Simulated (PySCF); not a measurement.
# 1,2-Dichloro-1,1,2,2-tetrafluoroethane (C₂Cl₂F₄): geometry, electronic excitations

Wanted: the electronic excitations of 1,2-Dichloro-1,1,2,2-tetrafluoroethane (C₂Cl₂F₄) (`FC(F)(Cl)C(F)(F)Cl`), by calculation.

Programs: PySCF 2.14.0, with density-fitted response routines of our own. Each step states its level of theory. These are calculated values for one molecule in the gas phase, unless marked as measured. Atoms count from 0, in the outputs and in this text.

## 1. The molecule as given

8 atoms, charge 0, multiplicity 1; geometry from: GFN2-xTB.

Bonds of the start (Å): F0–C1 1.34, C1–F2 1.34, C1–Cl3 1.77, C1–C4 1.55, C4–F5 1.34, C4–F6 1.34, C4–Cl7 1.77.

## 2. Optimising the geometry at PBE0-D3(BJ)/def2-SVP

Job settings and geometry (Å):

```
{"job": {"xc": "PBE0", "basis": "def2-SVP", "d3": "d3bj", "grid": 1, "kind": "geom"}, "charge": 0, "multiplicity": 1}
F     -1.043150     1.194061    -0.769845
C     -0.734678     0.233214     0.106220
F     -1.004024     0.717256     1.323169
Cl    -1.720003    -1.206836    -0.201168
C      0.770511    -0.122555    -0.006513
F      1.078388    -1.081250     0.872200
F      1.519190     0.941411     0.302158
Cl     1.142823    -0.665889    -1.650786
```

**Question.** This job is followed by: TDDFT PBE0/aug-cc-pVDZ, vertical, gas phase, core orbitals frozen in the response; TDDFT PBE0/6-31+G*, vertical, gas phase, core orbitals frozen in the response. What will the session give for the following? point group; rotational constants (main isotopes); lowest singlet (PBE0/aug-cc-pVDZ); brightest single state of those computed; lowest triplet; range of the lowest singlet.

As calculated:

| quantity | value |
| --- | --- |
| point group | C2 |
| rotational constants (main isotopes) | 1.86, 1.30, 1.13 GHz |
| lowest singlet (PBE0/aug-cc-pVDZ) | 7.76 eV (160 nm), f = 0.001 |
| brightest single state of those computed | state 9, 9.07 eV, f = 0.028 |
| lowest triplet | 6.99 eV |
| range of the lowest singlet | 7.74 to 7.76 eV |

The optimisation took 6 steps and gained 0.036 eV; among the close pairs (by a distance rule), C1–Cl3 changed most, from 1.772 to 1.758 Å. The first singlet state (HOMO→LUMO 0.89, HOMO−3→LUMO+1 0.08) lies at 7.76 eV and is weak; of the 10 states computed, the strongest absorption comes from states 5 to 6 together at 8.69 eV. The lowest triplet lies 0.77 eV below the lowest singlet (triplets in Tamm-Dancoff, singlets in full TDDFT). The dipole moment, 0.57 D, compares with 0.00 D measured (one conformer here). The lowest singlet runs from 7.74 eV (PBE0/6-31+G*) to 7.76 eV (PBE0/aug-cc-pVDZ), while the orbital gap spans 9.35 to 9.37 eV. The lowest state need not be the same one in every run.

**Sources of the measured values.**

NIST CCCBDB Release 22 (SRD 101), experimental dipoles reports, for the gas: dipole moment 0 D.

Wall times with 8 atoms in the input: TDDFT PBE0/6-31+G*, 16 s; TDDFT PBE0/aug-cc-pVDZ, 23 s; PBE0-D3(BJ)/def2-SVP geometry optimisation, 30 s. They ran on one thread (processor not recorded). Each time covers all that its run computed.
